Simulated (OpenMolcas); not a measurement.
**Tc⁴⁺ among point charges: CASSCF and CASPT2 levels and susceptibility**

How does a field of 6 point charges split the states of Tc⁴⁺, and what χT follows?

Method: state-averaged CASSCF and CASPT2, spin-orbit coupling by RASSI with atomic mean-field integrals. Code: OpenMolcas 26.06.

## Step 1: The system

- Species: Tc⁴⁺ (technetium, Z = 43, 39 electrons)
- Basis: ANO-RCC-VDZP [6s5p3d1f], 43 functions
- Scalar Hamiltonian: DKH2, point nucleus
- Inactive shells: 1s 2s 2p 3s 3p 3d 4s 4p
- Active space: 3 electrons in 5 orbitals (4d)
- Some configurations of this space: 4d3
- Orbitals: optimised for each spin and parity, averaged over all roots

The outer shells:

4d3
```
4d [↑ ][↑ ][↑ ][  ][  ]
```

The ion sits among 6 point charges of -1.7 e arranged as a tetragonal octahedron (D4h), 1.91 Å from the ion, with the axial distance 1.757 Å.

The work runs as a chain of OpenMolcas steps in one folder; each step below is one input file. Labels, J, g values, rates, χT and fits are worked out afterwards by a script from the matrices that RASSI stores. The input lists half of the charges; inversion (Group=XYZ) makes the rest.

## Step 2: One- and two-electron integrals

Input file a.inp:

```
&GATEWAY
Coord
1

Tc 0.0 0.0 0.0
Basis=ANO-RCC-VDZP
Group=XYZ
NoMove
AngMom=0.0 0.0 0.0
AMFI
XField
3 Angstrom 0
1.910000 0.000000 0.000000 -1.700000
0.000000 1.910000 0.000000 -1.700000
0.000000 0.000000 1.757200 -1.700000
&SEWARD
```

On the command line:

```console
> OMP_NUM_THREADS=1 MOLCAS_MEM=1689 MOLCAS_PROJECT=a pymolcas a.inp > a.log
```

Standard output:

```text
Basis set label: TC.ANO-RCC...6S5P3D1F.

      Electronic valence basis set:
      ------------------
      Associated Effective Charge  43.000000 au
      Associated Actual Charge     43.000000 au
      Nuclear Model: Point charge

      Shell  nPrim  nBasis  Cartesian Spherical Contaminant
         s      21       6        X
         p      18       5        X
         d      13       3                 X
         f       6       1                 X
                  Relativistic Douglas-Kroll-Hess integrals:
                    - DKH order of Hamiltonian: 2
                    - DKH order of Properties : 0
                  Atomic mean-field integrals
```

## Step 3: Reference wave functions, quartets of even parity, 10 roots

Input file a.inp:

```
&RASSCF
FileOrb=start.orb
Symmetry=1
Spin=4
nActEl=3 0 0
Inactive=9 9
Ras2=5 0
CIRoot=10 10 1
SDav=10
CIMx=300
Iter=120 100
PrWF=0.3
OrbListing=Nothing
MaxOrb=0
>>> COPY $Project.JobIph JOB001
```

On the command line:

```console
> OMP_NUM_THREADS=1 MOLCAS_MEM=1689 MOLCAS_PROJECT=a pymolcas a.inp > a.log
```

start.orb holds the contracted functions of the basis, ordered by shell, or the orbitals of the step before.

Standard output, cut to the lines that bear on the results:

```text
[...]
      Number of active orbitals                  5
[...]
      Spin quantum number                      1.5
[...]
      Active orbitals                            5   0
[...]
      Number of CSFs                            10
      Number of root(s) required                10
[...]
      Convergence after 10 iterations
[...]
      Natural orbitals and occupation numbers for root  1
      sym 1:   1.000000   1.000000  -0.000000  -0.000000   1.000000
      Natural orbitals and occupation numbers for root  2
      sym 1:  -0.000000   1.000000  -0.000000   1.000000   1.000000
      Natural orbitals and occupation numbers for root  3
      sym 1:   1.000000   0.272067   0.272067   0.727933   0.727933
::    RASSCF root number  1 Total energy:  -4290.86157990
::    RASSCF root number  2 Total energy:  -4290.81615694
::    RASSCF root number  3 Total energy:  -4290.81270367
[...]
::    RASSCF root number  7 Total energy:  -4290.77269518
::    RASSCF root number  8 Total energy:  -4290.72816245
::    RASSCF root number  9 Total energy:  -4290.72816245
::    RASSCF root number 10 Total energy:  -4290.72047686
```

## Step 4: Reference wave functions, doublets of even parity, 40 roots

Input file a.inp:

```
&RASSCF
FileOrb=start.orb
Symmetry=1
Spin=2
nActEl=3 0 0
Inactive=9 9
Ras2=5 0
CIRoot=40 40 1
SDav=40
CIMx=300
Iter=120 100
PrWF=0.3
OrbListing=Nothing
MaxOrb=0
>>> COPY $Project.JobIph JOB002
```

On the command line:

```console
> OMP_NUM_THREADS=1 MOLCAS_MEM=1689 MOLCAS_PROJECT=a pymolcas a.inp > a.log
```

Standard output, cut to the lines that bear on the results:

```text
[...]
      Number of active orbitals                  5
[...]
      Spin quantum number                      0.5
[...]
      Active orbitals                            5   0
[...]
      Number of CSFs                            40
      Number of root(s) required                40
[...]
      Convergence after  9 iterations
[...]
      Natural orbitals and occupation numbers for root  1
      sym 1:   1.035035   0.945227   0.063602   0.945227   0.010909
      Natural orbitals and occupation numbers for root  2
      sym 1:   0.042941   0.421045   0.005497   0.975416   1.555101
      Natural orbitals and occupation numbers for root  3
      sym 1:   1.555101   0.975416   0.005497   0.421045   0.042941
::    RASSCF root number  1 Total energy:  -4290.78628237
::    RASSCF root number  2 Total energy:  -4290.78509660
::    RASSCF root number  3 Total energy:  -4290.78509660
[...]
::    RASSCF root number 27 Total energy:  -4290.66286082
::    RASSCF root number 28 Total energy:  -4290.66062026
::    RASSCF root number 29 Total energy:  -4290.66062026
::    RASSCF root number 30 Total energy:  -4290.64947445
```

## Step 5: State interaction with spin-orbit coupling

Input file a.inp:

```
&RASSI
NrOfJobIphs=2 10 40
1 2 3 4 5 6 7 8 9 10
1 2 3 4 5 6 7 8 9 10 11 12 13 14 15 16 17 18 19 20 21 22 23 24 25 26 27
28 29 30 31 32 33 34 35 36 37 38 39 40
IphNames
JOB001
JOB002
EJob
SpinOrbit
DIPRint=1.0
SOCoupling=1000.0
Subsets=2
Property=9
'ANGMOM' 1 'ANGMOM' 2 'ANGMOM' 3 'MLTPL  1' 1 'MLTPL  1' 2 'MLTPL  1' 3
'AMFI' 1 'AMFI' 2 'AMFI' 3
SOProperty=3
'ANGMOM' 1 'ANGMOM' 2 'ANGMOM' 3
```

Standard output:

```text
SPIN-FREE ENERGIES:
  (Shifted by EMIN (a.u.) =      -4290.8615798963)

 SF State       Relative EMIN(au)   Rel lowest level(eV)    D:o, cm**(-1)      L_eff

     1             0.0000000000        0.0000000000              0.0000         3.0
     2             0.0454229516        1.2360214818           9969.1856         3.0
     3             0.0488762231        1.3299897848          10727.0910         2.9
     4             0.0488762231        1.3299897848          10727.0910         2.9
    11             0.0752975231        2.0489499841          16525.8961         4.0
    12             0.0764832951        2.0812164845          16786.1430         4.0
    13             0.0764832951        2.0812164845          16786.1430         4.0
    14             0.0771532917        2.0994480202          16933.1903         3.9
     5             0.0798719119        2.1734254449          17529.8584         2.6
     6             0.0798719119        2.1734254449          17529.8584         2.6
    15             0.0804273948        2.1885409046          17651.7728         4.0
     7             0.0888847152        2.4186763155          19507.9401         3.0
    16             0.1070016671        2.9116636937          23484.1515         3.8
    17             0.1070016671        2.9116636937          23484.1515         3.8
    18             0.1084415656        2.9508453274          23800.1726         3.4
    19             0.1154832220        3.1424585580          25345.6376         4.0
    20             0.1194565348        3.2505779068          26217.6789         4.4
    21             0.1194565348        3.2505779068          26217.6789         4.4
    22             0.1251042653        3.4042604830          27457.2125         4.5
    23             0.1290493745        3.5116123739          28323.0639         3.5
     9             0.1334174440        3.6304735997          29281.7443         1.8
     8             0.1334174440        3.6304735997          29281.7443         1.8
    24             0.1366573518        3.7186359821          29992.8219         3.8
    25             0.1387017188        3.7742660431          30441.5086         3.6
    26             0.1398368379        3.8051542071          30690.6384         3.8
    27             0.1398368379        3.8051542071          30690.6384         3.8
    10             0.1411030385        3.8396092812          30968.5374         1.1
    28             0.1490066960        4.0546787590          32703.1897         3.5
    29             0.1490066960        4.0546787590          32703.1897         3.5
    30             0.1705434698        4.6407242295          37429.9652         4.0
    31             0.1740184355        4.7352828611          38192.6320         3.4
    32             0.1740184355        4.7352828611          38192.6320         3.4
    33             0.1745996939        4.7510997101          38320.2035         4.7
    34             0.1902003047        5.1756139545          41744.1418         4.4
    35             0.1902003047        5.1756139545          41744.1418         4.4
    36             0.1939904172        5.2787481715          42575.9753         3.4
    37             0.1987190771        5.4074215614          43613.7962         3.2
    38             0.2009596350        5.4683902468          44105.5418         3.1
    39             0.2009596360        5.4683902749          44105.5420         3.1
    40             0.2121054447        5.7716831809          46551.7643         3.2
Eigenvalues of complex Hamiltonian:
   -----------------------------------
  (Shifted by EMIN (a.u.) =      -4290.8615798963)

 SO State       Relative EMIN(au)   Rel lowest level(eV)    D:o, cm**(-1)     J-value

     1            -0.0013735767        0.0000000000              0.0000         2.5
     2            -0.0013735767        0.0000000000              0.0000         2.5
     3            -0.0012944695        0.0021526183             17.3620         2.6
     4            -0.0012944695        0.0021526183             17.3620         2.6
     5             0.0428472713        1.2033105757           9705.3543         2.4
     6             0.0428472713        1.2033105757           9705.3543         2.4
     7             0.0439498202        1.2333124607           9947.3358         2.3
     8             0.0439498202        1.2333124607           9947.3358         2.3
     9             0.0458764985        1.2857400476          10370.1928         2.7
    10             0.0458764985        1.2857400476          10370.1928         2.7
    11             0.0481766462        1.3483302536          10875.0169         3.2
    12             0.0481766462        1.3483302536          10875.0169         3.2
    13             0.0488041856        1.3654064716          11012.7459         3.2
    14             0.0488041856        1.3654064716          11012.7459         3.2
    15             0.0495757305        1.3864012786          11182.0804         3.0
    16             0.0495757305        1.3864012786          11182.0804         3.0
    17             0.0721157850        1.9997474059          16129.0506         2.6
    18             0.0721157850        1.9997474059          16129.0506         2.6
    19             0.0731334421        2.0274392689          16352.4005         2.7
    20             0.0731334421        2.0274392689          16352.4005         2.7
    21             0.0748895026        2.0752241071          16737.8112         2.3
    22             0.0748895026        2.0752241071          16737.8112         2.3
    23             0.0754245149        2.0897825350          16855.2329         2.6
    24             0.0754245149        2.0897825350          16855.2329         2.6
    25             0.0762217142        2.1114754320          17030.1979         3.0
    26             0.0762217142        2.1114754320          17030.1979         3.0
    27             0.0778729304        2.1564073157          17392.5980         2.3
    28             0.0778729304        2.1564073157          17392.5980         2.3
    29             0.0800932573        2.2168254863          17879.9034         3.0
    30             0.0800932573        2.2168254863          17879.9034         3.0
    31             0.0830289064        2.2967085686          18524.2039         2.3
    32             0.0830289064        2.2967085686          18524.2039         2.3
    33             0.0877376192        2.4248391726          19557.6469         2.3
    34             0.0877376192        2.4248391726          19557.6469         2.3
    35             0.0886706148        2.4502272755          19762.4157         3.5
    36             0.0886706148        2.4502272755          19762.4157         3.5
    37             0.0892087155        2.4648697407          19880.5152         3.3
    38             0.0892087155        2.4648697407          19880.5152         3.3
    39             0.1065946404        2.9379648591          23696.2847         2.9
    40             0.1065946404        2.9379648591          23696.2847         2.9
    41             0.1081127336        2.9792742802          24029.4676         3.3
Weights of the five most important spin-orbit-free states for each spin-orbit state.

 SO State  Total energy (au)           Spin-free states, spin, and weights
 -------------------------------------------------------------------------------------------------------
    1        -0.001374       1 1.5  0.9763    2 1.5  0.0119    4 1.5  0.0035    3 1.5  0.0035   17 0.5  0.0013
    2        -0.001374       1 1.5  0.9763    2 1.5  0.0119    4 1.5  0.0035    3 1.5  0.0035   17 0.5  0.0013
    3        -0.001294       1 1.5  0.9798    3 1.5  0.0066    4 1.5  0.0066   18 0.5  0.0025    2 1.5  0.0014
    4        -0.001294       1 1.5  0.9798    3 1.5  0.0066    4 1.5  0.0066   18 0.5  0.0025    2 1.5  0.0014
    5         0.042847       2 1.5  0.8333    4 1.5  0.0684    3 1.5  0.0684   11 0.5  0.0105    6 1.5  0.0051
    6         0.042847       2 1.5  0.8333    4 1.5  0.0684    3 1.5  0.0684   11 0.5  0.0105    6 1.5  0.0051
    7         0.043950       2 1.5  0.6087    3 1.5  0.1712    4 1.5  0.1712    1 1.5  0.0180    7 1.5  0.0082
    8         0.043950       2 1.5  0.6087    3 1.5  0.1712    4 1.5  0.1712    1 1.5  0.0180    7 1.5  0.0082
    9         0.045876       3 1.5  0.3970    4 1.5  0.3970    2 1.5  0.1662   14 0.5  0.0182    7 1.5  0.0114
   10         0.045876       3 1.5  0.3970    4 1.5  0.3970    2 1.5  0.1662   14 0.5  0.0182    7 1.5  0.0114
   11         0.048177       3 1.5  0.3857    4 1.5  0.3857    2 1.5  0.1992   13 0.5  0.0108   12 0.5  0.0108
   12         0.048177       3 1.5  0.3857    4 1.5  0.3857    2 1.5  0.1992   13 0.5  0.0108   12 0.5  0.0108
```

Time for these steps: 8.7 s (1 thread of Arm Neoverse V2, shared host).

States without spin-orbit coupling:

| state | degeneracy | E (cm-1) | free-ion L (%) |
| --- | --- | --- | --- |
| 4B1 | 1 | 0 | F (100) |
| 4B2 | 1 | 9969 | F (100) |
| 4E | 2 | 10727 | F (93) |
| 2B1 | 1 | 16526 | G (67) |
| 2E | 2 | 16786 | G (40) |
| 2A1 | 1 | 16933 | G (65) |
| 4E | 2 | 17530 | F (77) |
| 2A2 | 1 | 17652 | G (49) |
| 4A2 | 1 | 19508 | F (98) |
| 2E | 2 | 23484 | D (37) |
| 2B2 | 1 | 23800 | D (47) |
| 2A1 | 1 | 25346 | G (99) |
| 2E | 2 | 26218 | H (51) |
| 2B2 | 1 | 27457 | H (52) |
| 2A2 | 1 | 28323 | P (39) |
| 4E | 2 | 29282 | P (69) |
| 2A1 | 1 | 29993 | H (51) |
| 2B1 | 1 | 30442 | D (50) |
| 2E | 2 | 30691 | H (43) |
| 4A2 | 1 | 30969 | P (98) |
| 2E | 2 | 32703 | H (31) |
| 2A2 | 1 | 37430 | H (62) |
| 2E | 2 | 38193 | D (41) |
| 2A2 | 1 | 38320 | H (72) |

With spin-orbit coupling:

```tsv
E (cm-1)	Degeneracy	Label	2S+1	g
0.0	2	E1/2	4	0.01 0.01 5.10
17.4	2	E3/2	4	1.68 3.47 3.47
9705	2	E3/2	4	1.98 2.54 2.54
9947	2	E1/2	4	0.22 0.22 4.36
10370	2	E1/2	4	1.91 1.91 2.53
10875	2	E1/2	4	1.13 2.84 2.84
11013	2	E3/2	4	1.64 1.64 2.30
11182	2	E3/2	4	1.13 1.13 5.95
16129	2	E1/2	2	0.22 2.33 2.33
16352	2	E3/2	2	0.56 2.70 2.70
16738	2	E3/2	4	0.23 0.23 2.17
16855	2	E1/2	2	1.19 2.32 2.32
17030	2	E3/2	2	1.33 2.97 2.97
17393	2	E1/2	2	0.41 0.41 2.51
17880	2	E3/2	4	1.03 1.61 1.61
18524	2	E1/2	4	1.06 1.06 4.01
19558	2	E1/2	4	0.96 0.96 6.59
19762	2	E1/2	4	2.51 3.93 3.93
19881	2	E3/2	4	0.13 0.13 5.66
23696	2	E3/2	2	0.11 0.11 3.07
24029	2	E1/2	2	0.31 0.31 0.72
24380	2	E3/2	2	0.20 1.05 1.05
25609	2	E1/2	2	2.21 2.61 2.61
26288	2	E1/2	2	0.10 0.60 0.60
```

The table of states holds 24 of 37 computed; the rest, higher up, is left out. Principal g values are given for doublets only; a zero marks a field direction without first-order Zeeman splitting.

Powder χT (cm³ K/mol): 0.90 at 2 K, 1.04 at 5 K, 1.20 at 10 K, 1.32 at 20 K, 1.39 at 50 K, 1.40 at 100 K, 1.42 at 150 K, 1.43 at 200 K, 1.44 at 250 K, 1.45 at 300 K.

(Part 1 of 2 ends here.)
